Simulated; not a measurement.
# Zn in [Ar] 3d10 4s2: an all-electron calculation

Aim: the levels, the sizes of the orbitals and the parts of the energy of neutral zinc.

Program: a radial shooting solver on a logarithmic mesh, Libxc functionals. Level of theory: scalar-relativistic Kohn-Sham, BLYP, spin-polarised, spherical densities, finite nucleus. These are calculated values, not measurements, unless marked.

## (1) The atom as given

| Item | Value |
| --- | --- |
| element | zinc (Z = 30) |
| charge | 0 |
| electrons | 30 |
| configuration | [Ar] 3d10 4s2 |
| nuclear rms radius | 3.9283 fm |

Outer shells as boxes (Hund's rule):

Zn
```
[Ar] core
3d [↑↓][↑↓][↑↓][↑↓][↑↓]
4s [↑↓]
```

## (2) The run

Input:

```text
Z 30
configuration [Ar] 3d10 4s2
relativity scalar-relativistic
functional b88,lyp
spin polarised
nucleus finite rms 3.9283 fm
c 137.035999084
```

Launch:

```sh
$ python run_ks.py task.json out
```

The same process makes all the runs of this session.

What does the calculation give?

**Answer**, as computed:

| quantity | value |
| --- | --- |
| total energy | -1796.38460 hartree |
| exchange-correlation share of it | 4.00 % |
| −T/E | 1.0160 |
| highest occupied level | 4s, -5.962 eV |
| most extended occupied level | 4s down, <r> = 2.65 bohr |
| radius at density 0.001 e/bohr³ | 4.19 bohr |
| maxima of the radial density | 3 |
| ionisation energy, NIST | 9.394 (exp.) eV |

4 principal shells are occupied and 3 maxima appear in the radial density; where shells overlap, one shows as a shoulder or not at all. Relativity lifts −T/E to 1.016. Minus the highest eigenvalue, 5.962 eV, is 63 % of the tabulated ionisation energy (9.394 eV); the potential of a semilocal functional falls off too fast, so its top eigenvalue is too shallow. 

**Sources of the measured values.**

From NIST: ionisation energy of Zn 9.3942 eV.

Time and hardware: the run behind this took 0.18 s on one thread (processor not recorded).
